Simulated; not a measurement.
# CO on Pt (110), part 2 of 4

Aim: for Pt, prepare the clean (110) slab, then find where and how strongly CO adsorbs.

DFT PBE+D3(BJ), scalar-relativistic, plane waves, PAW.

## 4. CO at the top (Pt) site

Contents of input.yaml:

```yaml
crystal:
  lattice:
    - [5.5558884578, 0.0, 0.0]
    - [0.0, 7.8572128081, 0.0]
    - [0.0, 0.0, 27.0948605723]
  atoms:
    - { symbol: Pt, position: [0.25, 0.25, 0.3137126311] }
    - { symbol: Pt, position: [0.25, 0.75, 0.3137126311] }
    - { symbol: Pt, position: [0.75, 0.25, 0.3137126311] }
    - { symbol: Pt, position: [0.75, 0.75, 0.3137126311] }
    - { symbol: Pt, position: [0.5, 0.5, 0.3649759366] }
    - { symbol: Pt, position: [0.5, 0.0, 0.3649759366] }
    - { symbol: Pt, position: [0.0, 0.5, 0.3649759366] }
    - { symbol: Pt, position: [0.0, 0.0, 0.3649759366] }
    - { symbol: Pt, position: [0.75, 0.75, 0.4162392421] }
    - { symbol: Pt, position: [0.75, 0.25, 0.4162392421] }
    - { symbol: Pt, position: [0.25, 0.75, 0.4162392421] }
    - { symbol: Pt, position: [0.25, 0.25, 0.4162392421] }
    - { symbol: Pt, position: [0.0, 0.0, 0.4674076249] }
    - { symbol: Pt, position: [0.0, 0.5, 0.4674076249] }
    - { symbol: Pt, position: [0.5, 0.0, 0.4674076249] }
    - { symbol: Pt, position: [0.5, 0.5, 0.4674076249] }
    - { symbol: Pt, position: [0.25, 0.25, 0.522352419] }
    - { symbol: Pt, position: [0.25, 0.75, 0.522352419] }
    - { symbol: Pt, position: [0.75, 0.25, 0.522352419] }
    - { symbol: Pt, position: [0.75, 0.75, 0.522352419] }
    - { symbol: Pt, position: [0.5, 0.5, 0.5676071514] }
    - { symbol: Pt, position: [0.5, 0.0, 0.5676071514] }
    - { symbol: Pt, position: [0.0, 0.5, 0.5676071514] }
    - { symbol: Pt, position: [0.0, 0.0, 0.5676071514] }
    - { symbol: C, position: [0.5, 0.5, 0.6480652145] }
    - { symbol: O, position: [0.5, 0.5, 0.6905086881] }
basis:
  ecutwfc: 420
kpoints:
  mp_grid: { grid: [5, 4, 1] }
hamiltonian:
  xc: pbe
  dispersion: d3bj
scf:
  occupations: { method: gaussian, width: 0.1 }
output:
  forces: true
  eigenvalues: true
  write_density: true
  write_potential: true
  elf: true
  volumetric_format: npy
relax:
  adjacent_minimum: "off"
  f_tol: 0.03
  max_steps: 70
  constraints: [{ sites: [0, 1, 2, 3, 4, 5, 6, 7, 8, 9, 10, 11] }]
efield:
  axis: 3
  dipole_correction: true
```

Run with:

```sh
$ dft run input.yaml --threads 8 --pin off --max-ram 22528MiB --backend cpu --events-out ev --progress --plain --runs-dir out
```

Output:

```text
Warning: RAYON_NUM_THREADS=8 ignored (pool sized by the plan → 8); use --threads N
Engine: dft, x86_64-unknown-linux-gnu
Pseudopotentials: kind: paw
Pseudopotential: Pt, paw, valence charge 18, recommended cutoff 420 eV (normal), Pt.paw
Pseudopotential: C, paw, valence charge 4, recommended cutoff 420 eV (normal), C.paw
Pseudopotential: O, paw, valence charge 6, recommended cutoff 420 eV (normal), O.paw
Functional definition: PBE
  parameter kappa = 0.804
  parameter beta = 0.06672455060314922
  exchange = pbe_x(kappa = kappa, mu = beta*pi^2/3)
  correlation = pbe_c(beta = beta)
Crystal: 26 atoms, lattice volume = 1182.794 Å³
Basis set: ecut = 420 eV, 23103 PW (Γ), exchange–correlation on 80×108×384 points (8 copies of the dense FFT grid, shifted against one another)
Bands: 266, of which v1, the nominal top of the filled ones, is band 221 counted from 1 (220 counted from 0)
Symmetry: 4 space group operations
Space group: Pmm2 (ITA 25), of the structure as read, at distance tolerance 1.1e-4 Å
k-points: 9 of 20
Non-local potential: Pt, projectors of the file, l = 0: 3, l = 1: 2, l = 2: 2, l = 3: 1
Non-local potential: C, projectors of the file, l = 0: 2, l = 1: 2, l = 2: 1
Non-local potential: O, projectors of the file, l = 0: 2, l = 1: 2, l = 2: 1
PAW form: soft (Blöchl's): semilocal exchange-correlation on the pseudo side does not see the compensation charge
PAW one-centre angular grid: Pt, 590 points (default); XC on 64 Gauss nodes
PAW one-centre angular grid: C, 110 points (default); XC on 64 Gauss nodes
PAW one-centre angular grid: O, 110 points (default); XC on 64 Gauss nodes
Initial density: superposition of atomic densities (neutral atoms: chi_scale 0, normalization atom), corrected by the library's trained network
Initial wavefunctions: pseudopotential atomic-orbital guess
Functional: x = pbe(κ = 0.804, μ = 0.2195149727645171), c = pbe(β = 0.06672455060314922)
SCF iter   1: F=—  HF=-301373.470133 eV  |F-HF|=—  |Δ(HF+E_count)|=         —  Δρ=1.11e-2  dr2=1.19e1  ethr=1.77e-3  p=-0.063 e·Å  D=-9.58e-3 V/Å  ΔV_dip=0.26 eV  dr2_dipole=2.08e0  V_vac-E_F(+/−)=5.22/4.96 eV  ⟨swp⟩=7.6  Hψ=10184  notcnv=0  defer=107
efield: sawtooth ramp at fractional position 0.9521 (placed from the atoms, in the widest stretch of the axis that holds none; the zero of the levels goes with the place), width 0.1000; the density the first Hamiltonian is built on has a dipole p = -0.063 e·Å; the dipole correction subtracts the counter field D = -9.58e-3 V/Å, which shifts the + side's vacuum level by +0.26 eV against the − side's; the planar-averaged density in the ramp window peaks in size at 5.7e-6 e/Å³
preconditioner: auto → LDOS  [metal: Δε(μ)=0.015 eV  Ē_g=7.184 eV  σ=0.100 eV  W_gap=0.08  n_scr=242 (ndim 8)  ℏωp=17.1 eV  f_vac=0.614  D(μ)=42.98/eV (n_scr^D=336)  β→1.0]
SCF iter   2: F=—  HF=-301373.220122 eV  |F-HF|=—  |Δ(HF+E_count)|=   2.50e-1  Δρ=6.16e-3  dr2=5.51e-1  ethr=1.77e-3  p=0.082 e·Å  D=1.25e-2 V/Å  ΔV_dip=-0.34 eV  dr2_dipole=8.55e-3  V_vac-E_F(+/−)=5.04/5.38 eV  ⟨swp⟩=2.0  Hψ=2806  notcnv=0  defer=248
SCF iter   3: F=—  HF=-301373.194544 eV  |F-HF|=—  |Δ(HF+E_count)|=   2.56e-2  Δρ=2.94e-3  dr2=3.67e-1  ethr=1.25e-4  p=0.070 e·Å  D=1.07e-2 V/Å  ΔV_dip=-0.29 eV  dr2_dipole=2.75e-3  V_vac-E_F(+/−)=5.00/5.29 eV  ⟨swp⟩=2.1  Hψ=3371  notcnv=0  defer=275
SCF iter   4: F=—  HF=-301373.170652 eV  |F-HF|=—  |Δ(HF+E_count)|=   2.39e-2  Δρ=1.26e-3  dr2=5.25e-2  ethr=8.31e-5  p=0.082 e·Å  D=1.26e-2 V/Å  ΔV_dip=-0.34 eV  dr2_dipole=3.60e-3  V_vac-E_F(+/−)=5.02/5.36 eV  ⟨swp⟩=2.0  Hψ=3238  notcnv=0  defer=275
SCF iter   5: F=—  HF=-301373.170950 eV  |F-HF|=—  |Δ(HF+E_count)|=   2.98e-4  Δρ=6.50e-4  dr2=1.54e-2  ethr=1.19e-5  p=0.077 e·Å  D=1.17e-2 V/Å  ΔV_dip=-0.32 eV  dr2_dipole=1.13e-3  V_vac-E_F(+/−)=5.04/5.36 eV  ⟨swp⟩=2.0  Hψ=3230  notcnv=0  defer=275
SCF iter   6: F=—  HF=-301373.171667 eV  |F-HF|=—  |Δ(HF+E_count)|=   7.17e-4  Δρ=2.41e-4  dr2=2.02e-3  ethr=3.48e-6  p=0.079 e·Å  D=1.20e-2 V/Å  ΔV_dip=-0.33 eV  dr2_dipole=2.12e-4  V_vac-E_F(+/−)=5.03/5.36 eV  ⟨swp⟩=2.0  Hψ=2892  notcnv=0  defer=214
SCF iter   7: F=—  HF=-301373.171710 eV  |F-HF|=—  |Δ(HF+E_count)|=   4.23e-5  Δρ=1.45e-4  dr2=4.49e-4  ethr=4.56e-7  p=0.078 e·Å  D=1.19e-2 V/Å  ΔV_dip=-0.32 eV  dr2_dipole=5.83e-6  V_vac-E_F(+/−)=5.04/5.36 eV  ⟨swp⟩=2.0  Hψ=3380  notcnv=0  defer=214
SCF iter   8: F=—  HF=-301373.171752 eV  |F-HF|=—  |Δ(HF+E_count)|=   4.26e-5  Δρ=8.44e-5  dr2=1.83e-4  ethr=1.02e-7  p=0.078 e·Å  D=1.20e-2 V/Å  ΔV_dip=-0.33 eV  dr2_dipole=1.14e-6  V_vac-E_F(+/−)=5.04/5.36 eV  ⟨swp⟩=2.2  Hψ=3270  notcnv=0  defer=214
SCF iter   9: F=—  HF=-301373.171787 eV  |F-HF|=—  |Δ(HF+E_count)|=   3.44e-5  Δρ=4.64e-5  dr2=5.50e-5  ethr=4.14e-8  p=0.079 e·Å  D=1.20e-2 V/Å  ΔV_dip=-0.33 eV  dr2_dipole=1.74e-7  V_vac-E_F(+/−)=5.04/5.36 eV  ⟨swp⟩=2.0  Hψ=2718  notcnv=0  defer=214
SCF iter  10: F=-301373.171794 eV  HF=-301373.171788 eV  |F-HF|=5.03e-6  |Δ(HF+E_count)|=   1.96e-6  Δρ=2.06e-5  dr2=9.39e-6  ethr=5.09e-9  p=0.079 e·Å  D=1.20e-2 V/Å  ΔV_dip=-0.33 eV  dr2_dipole=1.14e-9  V_vac-E_F(+/−)=5.04/5.36 eV  ⟨swp⟩=27.3  Hψ=23889  notcnv=0
SCF 1 converged in 10 iterations: F = -301373.171794 eV  dr2 = 9.39e-6
relax step   1: F+E_penalty+E_count = -301373.17179352 eV  Δ(F+E_penalty+E_count) = +0.000e0 eV  max|allowed force component| = 2.989e0 eV/Å  Δτ_max = 0.0000 Å  (10 SCF iters, dr2 threshold 2.25e-5 eV, accepted)
[... 13 lines left out ...]
relax step   2: F+E_penalty+E_count = -301373.93316909 eV  Δ(F+E_penalty+E_count) = -7.614e-1 eV  max|allowed force component| = 1.960e0 eV/Å  Δτ_max = 0.1963 Å  (7 SCF iters, dr2 threshold 1.00e-4 eV, accepted)
[... 10 lines left out ...]
relax step   3: F+E_penalty+E_count = -301373.88483665 eV  Δ(F+E_penalty+E_count) = +4.833e-2 eV  max|allowed force component| = 2.601e0 eV/Å  Δτ_max = 0.1490 Å  (7 SCF iters, dr2 threshold 1.00e-4 eV, rejected (line search))
[... 14 lines left out ...]
relax step   4: F+E_penalty+E_count = -301373.97953911 eV  Δ(F+E_penalty+E_count) = -4.637e-2 eV  max|allowed force component| = 1.362e0 eV/Å  Δτ_max = 0.0745 Å  (11 SCF iters, accepted)
[... 9 lines left out ...]
relax step   5: F+E_penalty+E_count = -301373.99746172 eV  Δ(F+E_penalty+E_count) = -1.792e-2 eV  max|allowed force component| = 8.646e-2 eV/Å  Δτ_max = 0.0330 Å  (6 SCF iters, dr2 threshold 1.00e-4 eV, accepted)
[... 12 lines left out ...]
relax step   6: F+E_penalty+E_count = -301373.99781612 eV  Δ(F+E_penalty+E_count) = -3.544e-4 eV  max|allowed force component| = 2.000e-2 eV/Å  Δτ_max = 0.0115 Å  (9 SCF iters, accepted)
WARN: The output density's exchange-correlation potential varies sharply where the density is thin. Do not read a vacuum level from v_tot or v_xc, or from such a field of the output density. On a cell that repeats whose density bears no net charge and no dipole along the vacuum's axis use v_es (v_loc + v_h of the components); under efield.dipole_correction with no amplitude use v_es + v_field, which holds any external_charges[].barrier, or the levels of the report's work_function block, which leave it out; under a non-zero efield.amplitude the vacuum is tilted and has no level; on a cell that repeats and bears such a dipole with no correction it is tilted too, and efield.dipole_correction with no amplitude gives each side of its ramp a level where efield: is served; in a cell that repeats whose density bears a net charge (total_charge, or a fill off its count) it is curved and has none; of a slab under crystal.periodic whose density bears no net charge use v_es, which has a level on each side, short of where the two are joined; of another it falls or rises all the way out and has none; of a slab beside external_charges read slab_vacuum_level instead, which it has where they leave it neutral. The grid or the basis barely resolves most such structure, and the values can differ between equally converged runs; as a rule a tighter scf.convergence.dr2_threshold does not remove it. Where the density itself ripples (under the LDA too) a higher basis.ecutwfc lessens it. The files hold the spikes' plane waves up to the density's cutoff. Files: v_tot_of_output_density and the like, and their columns of v_z.tsv (output.write_potential); v_xc_of_output_density and the like, and their columns of v_comp_z.tsv (output.write_potential_components). Measured: with its Gaussian average of σ = 0.25 Å subtracted twice, the exchange-correlation potential is over 0.1 eV at 331 of the grid points where the equally averaged density (valence and model cores) is under 1e-3 e/Å³, and 0.293 eV at the most among them, at an averaged density of 9.9e-4 e/Å³. The input density's (outcome.potential() and, of a run that writes arrays, v_tot and v_xc) is over 0.1 eV, so measured, at 472 points of its own thin density, 0.294 eV at the most. See output.write_potential in the manual, Limitations
SCF converged after 9 iterations
Free energy (F): -301373.997816 eV
Harris-Foulkes:  -301373.997816 eV  (|F-HF|=1.35e-7)
Internal energy: -301373.769640 eV  (E = F + TS)
E sigma→0 (E₀):  -301373.883728 eV
Entropy (-TS):   -0.228176 eV (-8.776 meV/atom)
Fermi energy:    3.540933 eV
Dipole field:    D = -0.006014 V/Å  (p = -0.039309 e·Å, saw-weighted, corrected)
Work function:   Φ+ = 5.5080 eV   Φ− = 5.3451 eV
Levels:          The Fermi level and band energies are counted from a zero that moves with the ramp; work functions are not
--- Per-component energies (eV) ---
  E_band       = -11569.733735
  E_kinetic    = 15545.803739
  E_local      = -879605.343961  (includes V_loc(G=0)·N_el)
  E_nonlocal   = 4880.418406
  E_hartree    = 430989.352749
  E_xc         = -6386.032441
  E_vxc        = -7395.588143  (∫ρ·V_xc dr)
  E_paw        = -227155.354601  (= ΣΔE_a)
  E_vpaw       = -6969.816012  (= ΣTr[D̂ρ^β])
  E_aug_tail   = 0.007245  (compensation charges beyond the density's cutoff)
  E_efield     = 0.000118  (sawtooth field / dipole correction)
  E_vefield    = -3.957008  (∫n·V_field dr)
  E_ewald      = 360370.913963
  E_disp       = -13.534857  (pairwise vdW)
  E_smearing   = -0.228176  (= −TS)
  E_closure    = -0.000000  (closes the sum)
  Σ components = -301373.997816   (vs F -301373.997816, Δ=0.00e0)
--- Forces (eV/Å), atoms counted from 1 ---
  atom   1  Pt     0.00823045     0.01288506     0.62344203
  atom   2  Pt     0.00823045    -0.01288506     0.62344203
  atom   3  Pt    -0.00823045     0.01288506     0.62344203
  atom   4  Pt    -0.00823045    -0.01288506     0.62344203
  atom   5  Pt     0.00000000     0.00000000    -0.81145446
  atom   6  Pt     0.00000000    -0.00000000    -0.78481377
  atom   7  Pt     0.00000000     0.00000000    -0.88009976
  atom   8  Pt     0.00000000    -0.00000000    -0.93394056
  atom   9  Pt    -0.14331315    -0.23677551     0.21338590
  atom  10  Pt    -0.14331315     0.23677551     0.21338590
  atom  11  Pt     0.14331315    -0.23677551     0.21338590
  atom  12  Pt     0.14331315     0.23677551     0.21338590
  atom  13  Pt    -0.00000000    -0.00000000     0.01999884
  atom  14  Pt     0.00000000     0.00000000    -0.00439935
  atom  15  Pt    -0.00000000    -0.00000000     0.01890442
  atom  16  Pt     0.00000000     0.00000000    -0.00933116
  atom  17  Pt    -0.00415974    -0.00538938     0.00631131
  atom  18  Pt    -0.00415974     0.00538938     0.00631131
  atom  19  Pt     0.00415974    -0.00538938     0.00631131
  atom  20  Pt     0.00415974     0.00538938     0.00631131
  atom  21  Pt    -0.00000000     0.00000000     0.01055732
  atom  22  Pt    -0.00000000    -0.00000000     0.00123883
  atom  23  Pt     0.00000000     0.00000000    -0.00012472
  atom  24  Pt    -0.00000000    -0.00000000     0.00014160
  atom  25  C      0.00000000     0.00000000    -0.00141971
  atom  26  O     -0.00000000     0.00000000     0.00221020
  max |Σ_I F_I| component: 2.47e-5 eV/Å
--- Band table (eV; the first three rows and the last of 9) ---
  k-point 0: bands = ["-95.3473", "-94.9492", "-94.9008", "-94.8944", "-94.8836", "-94.8836", "-94.8834", "-94.8709", "-94.8592", "-94.8436", "-94.8314", "-94.8292", "-94.8169", "-94.8160", "-94.8061", "-94.8060", "-94.7977", "-94.2185", "-94.1410", "-94.0547", "-93.9898", "-93.9897", "-93.9789", "-93.9788", "-50.0492", "-49.4590", "-49.3471", "-49.3441", "-49.3126", "-49.3097", "-49.2980", "-49.2906", "-49.2775", "-49.2541", "-49.2458", "-49.2341", "-49.2326", "-49.2133", "-49.1847", "-49.1710", "-49.1498", "-49.1295", "-49.1190", "-49.1118", "-49.1106", "-49.0932", "-49.0930", "-49.0927", "-49.0805", "-49.0744", "-49.0723", "-49.0636", "-49.0564", "-49.0495", "-49.0352", "-49.0258", "-49.0198", "-49.0143", "-49.0080", "-49.0017", "-49.0003", "-48.9679", "-48.9672", "-48.9668", "-48.9596", "-48.9554", "-48.9493", "-48.9452", "-48.9406", "-48.9360", "-48.8951", "-48.8882", "-48.8823", "-48.8821", "-48.8775", "-48.6730", "-48.5010", "-48.4955", "-48.4707", "-48.4552", "-48.4029", "-48.3855", "-48.3449", "-48.2682", "-48.2656", "-48.2551", "-48.2140", "-48.2090", "-48.2004", "-48.1942", "-48.1755", "-48.1205", "-48.0701", "-48.0643", "-48.0500", "-48.0465", "-20.0552", "-6.5701", "-5.8364", "-4.3809", "-3.9510", "-3.5354", "-3.4765", "-3.4077", "-3.2847", "-3.2464", "-3.0823", "-3.0435", "-3.0156", "-3.0032", "-2.9589", "-2.9441", "-2.6380", "-2.5565", "-2.5456", "-2.4509", "-2.4047", "-2.3396", "-2.1925", "-2.1759", "-2.0642", "-1.9100", "-1.8881", "-1.8293", "-1.7057", "-1.6864", "-1.6046", "-1.5191", "-1.3138", "-1.1722", "-1.1392", "-0.9987", "-0.9759", "-0.8627", "-0.8626", "-0.7965", "-0.7860", "-0.6931", "-0.6897", "-0.4359", "-0.4293", "-0.3721", "-0.3670", "-0.3528", "-0.3160", "-0.3051", "-0.2925", "-0.1992", "-0.1779", "-0.1651", "-0.0872", "-0.0275", "-0.0008", "0.0289", "0.0486", "0.0856", "0.1517", "0.2328", "0.2637", "0.3167", "0.3493", "0.3663", "0.4156", "0.6118", "0.6739", "0.7145", "0.7683", "0.8156", "0.8714", "0.9382", "0.9819", "1.0887", "1.0957", "1.2713", "1.3494", "1.4016", "1.4059", "1.4381", "1.4688", "1.4736", "1.6152", "1.6720", "1.8859", "1.9019", "1.9168", "1.9462", "2.0447", "2.0505", "2.1225", "2.1787", "2.3044", "2.3648", "2.4585", "2.4831", "2.6479", "2.6537", "2.7174", "2.7755", "2.8124", "2.8423", "2.9284", "3.0103", "3.0400", "3.0616", "3.1881", "3.2508", "3.2793", "3.2972", "3.3187", "3.3247", "3.3837", "3.4154", "3.4728", "3.4795", "3.5206", "3.5477", "3.5600", "3.6042", "3.6185", "3.6473", "3.7057", "3.7187", "3.7468", "3.8022", "3.8241", "3.8695", "3.8757", "3.9373", "4.0122", "4.0149", "4.5642", "4.6636", "4.8075", "5.4977", "5.5461", "5.6967", "5.7349", "5.8100", "5.9726", "5.9826", "6.4508", "6.4676", "6.9486", "7.1725", "7.3784", "7.7317", "8.0743", "8.2488", "8.7621", "8.9354", "9.1160", "9.1878", "9.2532", "9.3317", "9.4407", "9.4594", "9.6328", "9.7757", "9.8295", "10.1780", "10.2355", "10.3638", "10.4348", "10.6705", "10.8016", "10.8661"]
[... 3 lines left out ...]
--- Relaxed structure (6 steps of the walk, 5 accepted, 0 SCFs on fresh bases) ---
  F+E_penalty+E_count = -301373.99781612 eV   max|allowed force component| = 2.000e-2 eV/Å
  atoms:
    - { symbol: Pt, position: [0.25, 0.25000000000000006, 0.3137126311000001] }
    - { symbol: Pt, position: [0.25, 0.75, 0.3137126311000001] }
    - { symbol: Pt, position: [0.75, 0.25000000000000006, 0.3137126311000001] }
    - { symbol: Pt, position: [0.75, 0.75, 0.3137126311000001] }
    - { symbol: Pt, position: [0.5, 0.5000000000000001, 0.36497593660000005] }
    - { symbol: Pt, position: [0.5, 0.0, 0.36497593660000005] }
    - { symbol: Pt, position: [0.0, 0.5000000000000001, 0.36497593660000005] }
    - { symbol: Pt, position: [0.0, 0.0, 0.36497593660000005] }
    - { symbol: Pt, position: [0.75, 0.75, 0.4162392421000001] }
    - { symbol: Pt, position: [0.75, 0.25000000000000006, 0.4162392421000001] }
    - { symbol: Pt, position: [0.25, 0.75, 0.4162392421000001] }
    - { symbol: Pt, position: [0.25, 0.25000000000000006, 0.4162392421000001] }
    - { symbol: Pt, position: [2.9649352173162165e-19, -9.247937696794996e-35, 0.46631240438014543] }
    - { symbol: Pt, position: [3.596006208481915e-20, 0.5000000000000001, 0.46727479165069163] }
    - { symbol: Pt, position: [0.5, 6.329561881842595e-35, 0.4672715960787895] }
    - { symbol: Pt, position: [0.5, 0.5000000000000001, 0.4708084832344245] }
    - { symbol: Pt, position: [0.24903500978852497, 0.24930250738895712, 0.5216408074931486] }
    - { symbol: Pt, position: [0.24903500978852497, 0.7506974926110429, 0.5216408074931486] }
    - { symbol: Pt, position: [0.7509649902114749, 0.24930250738895712, 0.5216408074931486] }
    - { symbol: Pt, position: [0.7509649902114749, 0.7506974926110429, 0.5216408074931486] }
    - { symbol: Pt, position: [0.5, 0.5000000000000001, 0.571298624994897] }
    - { symbol: Pt, position: [0.5, -4.47427012571783e-34, 0.5674706510248767] }
    - { symbol: Pt, position: [4.6678290971120275e-22, 0.5000000000000001, 0.5676054271457295] }
    - { symbol: Pt, position: [2.056549137776089e-19, -4.385549145784159e-34, 0.5668474805638122] }
    - { symbol: C, position: [0.5, 0.5000000000000001, 0.639029561255714] }
    - { symbol: O, position: [0.5, 0.5000000000000001, 0.6816047035614958] }
```

It took 2.3 min on 8 threads of AMD EPYC 9R45 (Zen 5), shared host; peak memory 9.8 GiB.

Relaxation path:

| step | energy from step 1 (eV/cell) | largest force component (eV/Å) |
| --- | --- | --- |
| 1 | 0.0000 | 2.9894 |
| 2 | -0.7614 | 1.9597 |
| 3 | -0.7130 | 2.6007 |
| 4 | -0.8077 | 1.3622 |
| 5 | -0.8257 | 0.0865 |
| 6 | -0.8260 | 0.0200 |

Step 1 is the start. Step 3 was tried and not accepted.

This gives work function 5.51 eV (top face), 5.35 eV (bottom face); dipole along +c -0.039 e·Å per cell.

Density in a lattice plane of the grid's cell (edges 5.56 and 27.09 Å, at 0.500 of the third edge), which holds Pt and C and O.

Values in e/Å³, 12 rows by 6 columns:
```
0.00 0.00 0.00 0.00 0.00 0.00
0.00 0.00 0.00 0.00 0.00 0.00
0.00 0.00 0.00 0.00 0.00 0.00
0.00 0.01 0.33 5.35 0.33 0.01
8.20 0.84 0.99 9.36 0.99 0.84
1.39 0.31 0.38 2.30 0.38 0.31
0.40 0.18 0.17 0.33 0.17 0.18
1.82 0.33 0.33 1.86 0.33 0.33
0.00 0.01 0.01 0.00 0.01 0.01
0.00 0.00 0.00 0.00 0.00 0.00
0.00 0.00 0.00 0.00 0.00 0.00
0.00 0.00 0.00 0.00 0.00 0.00
```
Columns run along the first of these edges and rows up along the second, over one cell in 6 and 12 even steps from the bottom left corner. Atoms in the plane (fractional): Pt at (0.50, 0.36), Pt at (0.00, 0.36), Pt at (0.00, 0.47), Pt at (0.50, 0.47), Pt at (0.50, 0.57), Pt at (0.00, 0.57), C at (0.50, 0.64), O at (0.50, 0.68).

ELF in the same plane.

Ten even steps from ' ' (0.00) to '@' (0.88):
```
            
            
            
            
            
    ##@@##  
    ++++++  
==----------
##----**----
==::::++::::
##----##----
==::::==::::
##----##----
............
            
            
            
            
            
            
```
Columns run along the first of these edges and rows up along the second, over one cell in 6 and 20 even steps from the bottom left corner. Atoms in the plane (fractional): Pt at (0.50, 0.36), Pt at (0.00, 0.36), Pt at (0.00, 0.47), Pt at (0.50, 0.47), Pt at (0.50, 0.57), Pt at (0.00, 0.57), C at (0.50, 0.64), O at (0.50, 0.68).

Both are smooth fields of the valence electrons: close to the nuclei they are not physical.

Outside the cores ELF peaks at 0.90 beside O, off the lines to its neighbours, 0.7 Å from O; 0.85 beside C, off the lines to its neighbours, 0.6 Å from C; 0.85 in the shell around C, 0.6 Å from C.

(Part 2 of 4 ends here.)
